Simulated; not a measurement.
# ZnPt: response to strain, part 2 of 2

Aim: deform ZnPt (equal xx and yy strain of +2 %) and compute stress, forces and field gradients with LAPW, PAW and all-electron datasets made for the crystal.

DFT PBEsol; a database cell (COD). «Crystal datasets» are all-electron PAW datasets made for this crystal. The steps go on from the part before.

## Step 5: All-electron PAW on datasets made for the crystal

The input, input.yaml:

```yaml
crystal:
  lattice:
    - [2.92128, 0.0, 0.0]
    - [0.0, 2.92128, 0.0]
    - [0.0, 0.0, 3.51]
  atoms:
    - { symbol: Zn, position: [0.5, 0.5, 0.5] }
    - { symbol: Pt, position: [0.0, 0.0, 0.0] }
kpoints:
  mp_grid: { grid: [11, 11, 9] }
scf:
  occupations: { method: fermi_dirac, width: 0.05 }
hamiltonian:
  xc: pbesol
  pseudopotentials: { kind: all_electron, datasets: crystal }
output:
  forces: true
  stress: true
  eigenvalues: true
  efg: { contact_densities: true }
```

Command:

```sh
$ dft run input.yaml --threads 1 --pin off --max-ram 3072MiB --backend cpu --events-out ev --progress --plain --runs-dir out
```

What it wrote:

```text
hamiltonian.pseudopotentials.datasets: crystal makes datasets for this crystal and solves the spheres of its atoms anew in each pass: cutoff 260.0 eV, the density's 1040.0 eV; for an error of 0.50 meV an atom under PBE, 1.0 meV for the cell; an energy difference from a run of another recipe may be off by several times the error for the cell, under r2SCAN by more, where some 0.1 meV an atom stays at smaller errors; Zn in spheres of 1.334 Å, 12 of its electrons in bands, 8 on its site; Pt in spheres of 1.376 Å, 10 of its electrons in bands, 8 on its site; only band paths and densities of states list, in semicore columns, the levels of the semicore shells that are solved separately: 3s of Zn, 3p of Zn, 5s of Pt, 5p of Pt
Pt: output.efg is read without spin–orbit coupling, which moves field gradients at and beside such atoms by some per cent and up to a factor of two; PAW files take it under magnetization.noncollinear and magnetization.spin_orbit
Engine: dft
Pseudopotentials: kind: all_electron
Pseudopotential: Zn, paw, valence charge 20, recommended cutoff 260 eV (normal), Koelling and Harmon's equation, gaussian nucleus
Pseudopotential: Pt, paw, valence charge 18, recommended cutoff 260 eV (normal), Koelling and Harmon's equation, gaussian nucleus
Functional definition: PBEsol
  exchange = pbesol_x
  correlation = pbesol_c
Crystal: 2 atoms, lattice volume = 29.954 Å³
Basis set: ecut = 260 eV, 277 PW (Γ), exchange–correlation on 32×32×40 points (8 copies of the dense FFT grid, shifted against one another)
Bands: 15, of which v1, the nominal top of the filled ones, is band 11 counted from 1 (10 counted from 0)
Symmetry: 16 space group operations
Space group: P4/mmm (ITA 123), of the structure as read, at distance tolerance 3.1e-5 Å
k-points: 105 of 1089
Non-local potential: Zn, projectors of the file, l = 0: 1, l = 1: 1, l = 2: 2
Non-local potential: Pt, projectors of the file, l = 0: 1, l = 1: 1, l = 2: 2
PAW form: soft (Blöchl's): semilocal exchange-correlation on the pseudo side does not see the compensation charge
PAW one-centre angular grid: Zn, 590 points (default); XC on its mesh's 1915 points in the sphere
PAW one-centre angular grid: Pt, 590 points (default); XC on its mesh's 1817 points in the sphere
Initial density: superposition of atomic densities (neutral atoms: chi_scale 0, normalization atom)
Initial wavefunctions: pseudopotential atomic-orbital guess
Functional: x = pbesol(κ = 0.804, μ = 0.12345679012345678), c = pbesol(β = 0.046)
iter 1 solved again at ethr=8.16e-3 eV; its pass at ethr=1.00e-1 eV (dr2=1.79e0 eV) is discarded
SCF iter   1: F=—  HF=-549654.483347 eV  |F-HF|=—  |Δ(HF+E_count)|=         —  Δρ=7.81e-2  dr2=1.82e0  ethr=8.16e-3  ⟨swp⟩=2.2  Hψ=8440  notcnv=0
preconditioner: auto → none  [metal: Δε(μ)=0.021 eV  Ē_g=10.696 eV  σ=0.050 eV  W_gap=0.10  n_scr=6 (ndim 8)  ℏωp=31.8 eV  f_vac=0.000  D(μ)=0.28/eV (n_scr^D=0)  sad-step TF]
SCF iter   2: F=—  HF=-549654.263547 eV  |F-HF|=—  |Δ(HF+E_count)|=   2.20e-1  Δρ=4.29e-2  dr2=5.61e-1  ethr=8.16e-3  ⟨swp⟩=2.0  Hψ=3150  notcnv=0
SCF iter   3: F=—  HF=-549654.311366 eV  |F-HF|=—  |Δ(HF+E_count)|=   4.78e-2  Δρ=3.92e-2  dr2=6.69e-1  ethr=2.55e-3  ⟨swp⟩=3.1  Hψ=4271  notcnv=0
iter 4 solved again at ethr=6.10e-5 eV; its pass at ethr=2.55e-3 eV (dr2=1.34e-2 eV) is discarded
SCF iter   4: F=—  HF=-549654.102774 eV  |F-HF|=—  |Δ(HF+E_count)|=   2.09e-1  Δρ=6.46e-3  dr2=1.32e-2  ethr=6.10e-5  ⟨swp⟩=2.1  Hψ=7417  notcnv=0  defer=2
SCF iter   5: F=—  HF=-549654.116204 eV  |F-HF|=—  |Δ(HF+E_count)|=   1.34e-2  Δρ=2.81e-3  dr2=2.52e-3  ethr=6.01e-5  ⟨swp⟩=3.0  Hψ=3466  notcnv=0  defer=3
SCF iter   6: F=—  HF=-549654.118756 eV  |F-HF|=—  |Δ(HF+E_count)|=   2.55e-3  Δρ=2.03e-3  dr2=1.65e-3  ethr=1.14e-5  ⟨swp⟩=3.0  Hψ=3674  notcnv=0
SCF iter   7: F=—  HF=-549654.118548 eV  |F-HF|=—  |Δ(HF+E_count)|=   2.08e-4  Δρ=1.40e-3  dr2=7.46e-4  ethr=7.49e-6  ⟨swp⟩=3.0  Hψ=4071  notcnv=0
SCF iter   8: F=—  HF=-549654.118444 eV  |F-HF|=—  |Δ(HF+E_count)|=   1.03e-4  Δρ=5.69e-4  dr2=1.29e-4  ethr=3.39e-6  ⟨swp⟩=2.0  Hψ=2741  notcnv=0
SCF iter   9: F=—  HF=-549654.118427 eV  |F-HF|=—  |Δ(HF+E_count)|=   1.73e-5  Δρ=2.21e-4  dr2=1.96e-5  ethr=5.86e-7  ⟨swp⟩=2.0  Hψ=2748  notcnv=0
SCF iter  10: F=—  HF=-549654.118427 eV  |F-HF|=—  |Δ(HF+E_count)|=   2.01e-7  Δρ=4.30e-5  dr2=7.71e-7  ethr=8.89e-8  ⟨swp⟩=2.1  Hψ=2751  notcnv=0
SCF iter  11: F=-549654.118427 eV  HF=-549654.118427 eV  |F-HF|=6.52e-9  |Δ(HF+E_count)|=   1.09e-7  Δρ=5.66e-6  dr2=9.70e-9  ethr=3.50e-9  ⟨swp⟩=3.0  Hψ=3016  notcnv=0
SCF 1 converged in 11 iterations: F = -549654.118427 eV  dr2 = 9.70e-9
  Residual-converged pass: ⟨swp⟩=3.7  Hψ=3961  notcnv=0  max |occ|·‖R‖ = 5.3e-6 eV (tolerance 5.3e-6 eV)  dr2=1.02e-8  dr2_onsite=5.27e-9  max |Δocc| = 8.5e-10
SCF converged after 11 iterations
Free energy (F): -549654.118427 eV
Harris-Foulkes:  -549654.118427 eV  (|F-HF|=6.52e-9)
Internal energy: -549654.113394 eV  (E = F + TS)
E sigma→0 (E₀):  -549654.115910 eV
Entropy (-TS):   -0.005033 eV (-2.516 meV/atom)
Past the cutoff: the bands carry plane waves up to 1.75 times it, of which those up to 1.5 times it add -0.000423 eV an atom, each by itself; the spheres take 0.000429 eV an atom off the energy for waves past 1.75 times it
By the cutoff:   a pressure is off by up to 0.010 GPa (1.2 times the spheres' own share and the shells' term, over an atom's volume, and 0.004 GPa: a bound that held against runs at twice the plane waves)
Past the cutoffs: a stress includes 0.0029 GPa for waves and charges beyond them, in addition to the slope of what the spheres take
In the spheres:  the bands' charges fall short by 1.6e-6 e at most (sound up to 1e-3), those of shells solved beside the bands by 5.3e-7 e (sound up to 5e-4)
Fermi energy:    20.973497 eV
--- Per-component energies (eV) ---
  The terms above E_closure are by the made datasets' own strengths, without shells solved beside the bands.
--- Forces (eV/Å), atoms counted from 1 ---
  atom   1  Zn     0.00000000     0.00000000     0.00000000
  atom   2  Pt     0.00000000     0.00000000     0.00000000
  max |Σ_I F_I| component: 0.00e0 eV/Å
--- Stress (GPa, compression-positive) ---
      -12.530280       0.000000       0.000000
        0.000000     -12.530280       0.000000
        0.000000       0.000000     -11.059070
  P = ⅓ Tr σ = -12.0399 GPa (-120.399 kbar)
  It holds what live shells' own plane waves past their cutoff add
--- PAW observables at the nuclei: V_zz in 10²¹ V/m², potentials from the cell's mean, atoms counted from 1 ---
  atom   1  Zn V_zz =    -2.006783   η = 0.0000   by run symmetry: allowed
            electrostatic potential = -3952.684615 V   contact ρ = 166338.961772 e/Å³
  atom   2  Pt V_zz =   +14.481181   η = 0.0000   by run symmetry: allowed
            electrostatic potential = -16118.833627 V   contact ρ = 12062161.406307 e/Å³
--- Band table (eV; the first three rows and the last of 105) ---
  k-point 0: bands = ["11.0098", "13.5816", "13.6098", "14.2806", "14.2806", "14.4745", "16.7393", "17.2749", "19.5784", "19.5784", "20.0728", "23.7787", "29.0110"]
  k-point 1: bands = ["11.1894", "13.6223", "13.6391", "14.2901", "14.2901", "14.4799", "16.7079", "17.2216", "19.4628", "19.4628", "20.0648", "22.8608", "29.3574"]
  k-point 2: bands = ["11.7142", "13.7161", "13.7264", "14.3153", "14.3153", "14.4937", "16.6253", "16.9991", "19.1872", "19.1872", "20.0444", "21.2451", "30.3225"]
  k-point 104: bands = ["13.8605", "14.0020", "14.0164", "14.5275", "14.6925", "15.8198", "16.1995", "16.3343", "19.7894", "20.8940", "23.6908", "24.6275", "25.9297"]
```

Wall time 19 s (1 thread of Intel Xeon Platinum 8259CL at 2.50GHz (Skylake/Cascade Lake), shared host); peak memory 0.61 GiB.

This run gives: pressure -12.04 GPa; no gap; Vzz Zn1 -2.01 (η = 0.00), Pt2 14.48 (η = 0.00) (10²¹ V/m²).

## Step 6: Side by side

Stress (GPa, compression positive):

| method | xx | yy | zz | yz | xz | xy |
| --- | --- | --- | --- | --- | --- | --- |
| LAPW | -12.53 | -12.53 | -11.06 | 0.00 | 0.00 | 0.00 |
| PAW | -12.55 | -12.55 | -11.10 | 0.00 | 0.00 | 0.00 |
| crystal datasets | -12.53 | -12.53 | -11.06 | 0.00 | 0.00 | 0.00 |

```
          method  pressure (GPa)  Vzz Zn1 (10²¹ V/m²)  Vzz Pt2 (10²¹ V/m²)  SCF cycles, all passes
            LAPW          -12.04                    –                    –                      11
             PAW          -12.07                -1.99                14.11                       6
crystal datasets          -12.04                -2.01                14.48                      11
```

## Step 7: Summary of results

This closing draws on all 2 parts.

```
                                 quantity                                                 value
                                 pressure  LAPW -12.04, PAW -12.07, crystal datasets -12.04 GPa
largest shear or deviatoric stress (LAPW)                                              0.98 GPa
```

**Reading.** The largest part of the stress beyond the pressure is 0.98 GPa in size, in the zz component; the atoms are carried along and not relaxed. No run of the undeformed cell stands beside it, so the pressure holds what the given cell had before the change. PAW: stress within 0.04 GPa of LAPW. Crystal datasets: stress within 0.01 GPa of LAPW. Spin-orbit coupling is left out, though the cell holds Pt; in elements this heavy it can shift bands and gaps by tenths of an eV.
